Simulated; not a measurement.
# SiGeHO (quartet): correlated methods under varied settings

What do other methods and options give for SiGeHO (quartet) at this geometry, and how long do they take?

Program: an electronic-structure code, Gaussian basis. Level of theory: the settings change from run to run. These are calculated values, not measurements.

22 further runs of the same task are left out: 9 that didn't finish, 13 set aside as unsound or not needed.

## Step 1: The geometry

The geometry is a PBE0/def2-TZVP stationary point (not a proven minimum). No spin-orbit coupling is included. The filled d shell of Ge may be among the frozen orbitals whatever the setting's name suggests; the logs give the count.

4 atoms, charge 0, spin multiplicity 4.

Atoms are counted from 1 here; the program's logs count them from 0.

Bond lengths: Ge1–Si2 2.398 Å, Si2–O3 1.648 Å, O3–H4 0.961 Å. Angles: Ge1–Si2–O3 111.2°, Si2–O3–H4 119.3°.

Geometry (Å):

```
Ge    0.0000   -0.0870    1.0333
Si    0.0000    0.6235   -1.2570
O     0.0000   -0.6673   -2.2813
H     0.0000   -0.5139   -3.2303
```

## Step 2: MRCISD+Q(relaxed)(15,9)/STO-3G

in.yaml

```yaml
crystal:
  periodic: [false, false, false]
  atoms:
    - {symbol: Ge, position_ang: [0.000000, -0.086975, 1.033304]}
    - {symbol: Si, position_ang: [0.000000, 0.623522, -1.256992]}
    - {symbol: O, position_ang: [0.000000, -0.667282, -2.281334]}
    - {symbol: H, position_ang: [0.000000, -0.513860, -3.230336]}
basis:
  gaussian: {orbitals: STO-3G}
magnetization: {spin_polarized: false, initial_magnetization: 3}
correlation: {method: fic_mrcisd_q_relaxed, electrons: outside_noble_gas, active_space: {window: {electrons: 15, orbitals: 9}, states: [{multiplicity: 4, weights: [1, 1]}]}}
```

Started as:

```
$ dft run in.yaml --threads 1 --pin off --events-out ev --progress --plain --max-ram 2393MiB
```

The program printed:

```text
Functional definition: HF
  name "HF"
  cite "Fock, Z. Phys. 61, 126 (1930) doi:10.1007/BF01340294"
  parent pbe
  exchange = exact_x
  correlation = 0
486 factors; integrals over basis functions are off by at most 4.4e-8 eV
mean field evaluation 1: about -65622.5007 eV, gradient 1.9e1 eV
mean field evaluation 2: about -65622.5410 eV, gradient 1.9e1 eV
mean field evaluation 4: about -65624.2552 eV, gradient 1.8e0 eV
mean field evaluation 8: about -65624.3698 eV, gradient 3.0e-1 eV
mean field evaluation 16: about -65620.2342 eV, gradient 1.3e1 eV
mean field evaluation 32: about -65624.2056 eV, gradient 8.3e-1 eV
mean field evaluation 64: about -65622.9561 eV, gradient 1.9e-6 eV
mean field -65624.38643268 eV, -2411.6517195943 hartree, gradient 2.3e-6 eV, S^2 3.750000; 6 other end points of the search recorded, 0 dependent functions left out
reference -65624.38643268 eV, -2411.6517195943 hartree; 29, 26 occupied and 4, 7 virtual orbitals, 486 factors
state -65624.35163873 eV, -2411.6504409401 hartree
state -65620.30300315 eV, -2411.5016563270 hartree
contracted CI cycle   1: correlation 0.00000000 eV, 0.0000000000 hartree, residual 1.07e1 eV
contracted CI cycle   2: correlation -2.50825967 eV, -0.0921768426 hartree, residual 2.67e0 eV
contracted CI cycle   3: correlation -2.75991246 eV, -0.1014249121 hartree, residual 9.75e-1 eV
contracted CI cycle   4: correlation -2.79333726 eV, -0.1026532508 hartree, residual 4.22e-1 eV
contracted CI cycle   5: correlation -2.79835965 eV, -0.1028378202 hartree, residual 1.90e-1 eV
contracted CI cycle   6: correlation -2.79945509 eV, -0.1028780769 hartree, residual 8.28e-2 eV
contracted CI cycle   7: correlation -2.79965320 eV, -0.1028853576 hartree, residual 3.60e-2 eV
contracted CI cycle   8: correlation -2.79969563 eV, -0.1028869167 hartree, residual 1.28e-2 eV
contracted CI cycle   9: correlation -2.79970044 eV, -0.1028870936 hartree, residual 6.33e-3 eV
contracted CI cycle  10: correlation -2.79970189 eV, -0.1028871468 hartree, residual 2.87e-3 eV
contracted CI cycle  11: correlation -2.79970218 eV, -0.1028871573 hartree, residual 1.43e-3 eV
contracted CI cycle  12: correlation -2.79970224 eV, -0.1028871595 hartree, residual 5.96e-4 eV
state -65624.35163873 eV, -2411.6504409401 hartree; corrected -65627.45194913 eV, -2411.7643752457 hartree
contracted CI cycle   1: correlation 0.00000000 eV, 0.0000000000 hartree, residual 1.13e1 eV
contracted CI cycle   2: correlation -3.28173437 eV, -0.1206015136 hartree, residual 3.02e0 eV
contracted CI cycle   3: correlation -3.63965006 eV, -0.1337546725 hartree, residual 3.43e0 eV
contracted CI cycle   4: correlation -3.41387036 eV, -0.1254574219 hartree, residual 2.46e0 eV
contracted CI cycle   5: correlation -3.60971914 eV, -0.1326547318 hartree, residual 2.02e0 eV
contracted CI cycle   6: correlation -3.86971396 eV, -0.1422093649 hartree, residual 2.00e0 eV
contracted CI cycle   7: correlation -3.64565335 eV, -0.1339752896 hartree, residual 1.61e0 eV
contracted CI cycle   8: correlation -3.70639672 eV, -0.1362075672 hartree, residual 9.40e-1 eV
contracted CI cycle   9: correlation -3.62315268 eV, -0.1331484050 hartree, residual 3.19e0 eV
contracted CI cycle  10: correlation -3.70943635 eV, -0.1363192714 hartree, residual 9.54e-1 eV
contracted CI cycle  11: correlation -3.74362246 eV, -0.1375755878 hartree, residual 8.98e-1 eV
contracted CI cycle  12: correlation -3.71628335 eV, -0.1365708942 hartree, residual 1.11e0 eV
contracted CI cycle  13: correlation -3.74014068 eV, -0.1374476347 hartree, residual 4.22e-1 eV
contracted CI cycle  14: correlation -3.74679158 eV, -0.1376920511 hartree, residual 2.72e-1 eV
contracted CI cycle  15: correlation -3.74085413 eV, -0.1374738536 hartree, residual 5.57e-1 eV
contracted CI cycle  16: correlation -3.74586675 eV, -0.1376580642 hartree, residual 1.81e-1 eV
contracted CI cycle  17: correlation -3.74721309 eV, -0.1377075410 hartree, residual 2.25e-1 eV
contracted CI cycle  18: correlation -3.74611219 eV, -0.1376670836 hartree, residual 1.97e-1 eV
contracted CI cycle  19: correlation -3.74693751 eV, -0.1376974136 hartree, residual 1.02e-1 eV
contracted CI cycle  20: correlation -3.74727848 eV, -0.1377099442 hartree, residual 7.90e-2 eV
contracted CI cycle  21: correlation -3.74700549 eV, -0.1376999121 hartree, residual 9.68e-2 eV
contracted CI cycle  22: correlation -3.74718684 eV, -0.1377065766 hartree, residual 4.42e-2 eV
contracted CI cycle  23: correlation -3.74725808 eV, -0.1377091943 hartree, residual 5.47e-2 eV
contracted CI cycle  24: correlation -3.74720227 eV, -0.1377071434 hartree, residual 3.78e-2 eV
contracted CI cycle  25: correlation -3.74723175 eV, -0.1377082270 hartree, residual 2.15e-2 eV
contracted CI cycle  26: correlation -3.74724932 eV, -0.1377088727 hartree, residual 2.33e-2 eV
contracted CI cycle  27: correlation -3.74723573 eV, -0.1377083731 hartree, residual 1.71e-2 eV
contracted CI cycle  28: correlation -3.74724057 eV, -0.1377085512 hartree, residual 8.08e-3 eV
contracted CI cycle  29: correlation -3.74724504 eV, -0.1377087153 hartree, residual 1.87e-2 eV
contracted CI cycle  30: correlation -3.74724116 eV, -0.1377085727 hartree, residual 7.10e-3 eV
contracted CI cycle  31: correlation -3.74724204 eV, -0.1377086050 hartree, residual 3.49e-3 eV
contracted CI cycle  32: correlation -3.74724340 eV, -0.1377086549 hartree, residual 1.43e-2 eV
contracted CI cycle  33: correlation -3.74724212 eV, -0.1377086081 hartree, residual 2.70e-3 eV
contracted CI cycle  34: correlation -3.74724227 eV, -0.1377086134 hartree, residual 1.45e-3 eV
contracted CI cycle  35: correlation -3.74724503 eV, -0.1377087147 hartree, residual 6.59e-2 eV
contracted CI cycle  36: correlation -3.74724228 eV, -0.1377086139 hartree, residual 1.13e-3 eV
contracted CI cycle  37: correlation -3.74724231 eV, -0.1377086149 hartree, residual 6.69e-4 eV
contracted CI cycle  38: correlation -3.74724222 eV, -0.1377086115 hartree, residual 5.56e-3 eV
contracted CI cycle  39: correlation -3.74724231 eV, -0.1377086150 hartree, residual 4.97e-4 eV
contracted CI cycle  40: correlation -3.74724232 eV, -0.1377086152 hartree, residual 3.35e-4 eV
contracted CI cycle  41: correlation -3.74724231 eV, -0.1377086148 hartree, residual 1.14e-3 eV
contracted CI cycle  42: correlation -3.74724232 eV, -0.1377086152 hartree, residual 2.30e-4 eV
contracted CI cycle  43: correlation -3.74724232 eV, -0.1377086153 hartree, residual 1.57e-4 eV
contracted CI cycle  44: correlation -3.74724232 eV, -0.1377086152 hartree, residual 4.02e-4 eV
contracted CI cycle  45: correlation -3.74724232 eV, -0.1377086153 hartree, residual 1.04e-4 eV
state -65620.30300315 eV, -2411.5016563270 hartree; corrected -65625.43560959 eV, -2411.6902761346 hartree
Total energy: -65626.44377936 eV, -2411.7273256902 hartree
```

It took 6 s on 1 thread of Arm Neoverse V2, shared host; peak memory 0.31 GiB.

From the report: 42 determinants; active occupations (of the averaged states) 2.00, 2.00, 2.00, 2.00, 2.00, 1.50, 1.50, 1.00, 1.00.

## Step 3: CCSD on UHF/cc-pVDZ

in.yaml

```yaml
crystal:
  periodic: [false, false, false]
  atoms:
    - {symbol: Ge, position_ang: [0.000000, -0.086975, 1.033304]}
    - {symbol: Si, position_ang: [0.000000, 0.623522, -1.256992]}
    - {symbol: O, position_ang: [0.000000, -0.667282, -2.281334]}
    - {symbol: H, position_ang: [0.000000, -0.513860, -3.230336]}
basis:
  gaussian: {orbitals: cc-pVDZ, fitting: {mean_field: def2-universal-jkfit}}
magnetization: {spin_polarized: true, initial_magnetization: 3}
correlation: {method: ccsd, electrons: outside_noble_gas}
output: {forces: true}
```

Same command.

The program printed, cut to the lines that bear on the results:

```text
Functional definition: HF
  name "HF"
  cite "Fock, Z. Phys. 61, 126 (1930) doi:10.1007/BF01340294"
  parent pbe
[...]
489 factors; integrals over basis functions are off by at most 1.9e-1 eV
[...]
mean field -66387.13994504 eV, -2439.6823941604 hartree, gradient 1.6e-6 eV, S^2 3.775304; 4 other end points of the search recorded, 0 dependent functions left out
determinant -66387.13994504 eV, -2439.6823941604 hartree, with singles and doubles -66396.51050976 eV, -2440.0267560625 hartree
determinant -66385.82128244 eV, -2439.6339342039 hartree, with singles and doubles -66394.74638628 eV, -2439.9619257202 hartree
determinant -66384.71749061 eV, -2439.5933706023 hartree, with singles and doubles -66393.78601343 eV, -2439.9266326690 hartree
20 core orbitals not correlated: weight in the atoms' cores, before any rotation towards them, 1.000 or more for the frozen orbitals, at most 0.000 for the correlated occupied ones
reference -66387.13994504 eV, -2439.6823941604 hartree; 9, 6 occupied and 35, 38 virtual orbitals, 489 factors
second order -8.56492790 eV of doubles, -0.00000000 eV of singles
cycle   1  -9.37070855 eV  change   -1.4e-4 eV  update   1.6e-3
[...]
cycle  12  -9.37092678 eV  change    6.7e-7 eV  update   3.6e-7
[...]
Total energy: -66396.51087182 eV, -2440.0267693679 hartree
Atom 0 at     0.000000    -0.086975     1.033304 Å, force    -0.000000    -0.183425     0.434053 eV/Å
Atom 1 at     0.000000     0.623522    -1.256992 Å, force     0.000000     1.252369     0.272892 eV/Å
Atom 2 at     0.000000    -0.667282    -2.281334 Å, force    -0.000000    -1.181803    -0.469903 eV/Å
Atom 3 at     0.000000    -0.513860    -3.230336 Å, force     0.000000     0.112859    -0.237042 eV/Å
Dipole moment:    -0.000000     0.158339    -0.551079 e Å
```

It took 8.5 s on 1 thread of Arm Neoverse V2, shared host.

From the report: ⟨S²⟩ of the determinant 3.775 (pure quartet: 3.75); correlation -9.3709 eV; T1 0.023; largest double amplitude 0.09.

## Step 4: BCCD(T) on UHF/cc-pVDZ

in.yaml: that of step 3 with these lines changed.

```diff
@@ -10,3 +10,3 @@
 magnetization: {spin_polarized: true, initial_magnetization: 3}
-correlation: {method: ccsd, electrons: outside_noble_gas}
-output: {forces: true}
+correlation: {method: bccd_t, electrons: outside_noble_gas, diis_vectors: 1}
+scf: {lower_state_search: off}
```

Same command.

The program printed, cut to the lines that bear on the results:

```text
Functional definition: HF
  name "HF"
  cite "Fock, Z. Phys. 61, 126 (1930) doi:10.1007/BF01340294"
  parent pbe
[...]
489 factors; integrals over basis functions are off by at most 1.9e-1 eV
[...]
mean field -66387.13994504 eV, -2439.6823941604 hartree, gradient 1.6e-6 eV, S^2 3.775304; 0 other end points of the search recorded, 0 dependent functions left out
20 core orbitals not correlated: weight in the atoms' cores, before any rotation towards them, 1.000 or more for the frozen orbitals, at most 0.000 for the correlated occupied ones
reference -66387.13994504 eV, -2439.6823941604 hartree; 9, 6 occupied and 35, 38 virtual orbitals, 489 factors
second order -8.56492790 eV of doubles, -0.00000000 eV of singles
cycle   1  -8.97769782 eV  change   -4.1e-1 eV  update   1.0e-1
[...]
cycle  27  -9.34140200 eV  change    1.1e-5 eV  update   1.6e-5
perturbative correction -0.34130191 eV, -0.0125426139 hartree
Total energy: -66396.82264895 eV, -2440.0382269659 hartree
Checks for a lower state left out: stability, starts, cluster_reference, orbital_swaps, neighbouring_geometries, increment
```

Wall time 2.5 s (1 thread of Arm Neoverse V2, shared host).

From the report: ⟨S²⟩ of the determinant 3.775 (pure quartet: 3.75); correlation -9.6827 eV; largest double amplitude 0.09.

[end of part 1 of 2]
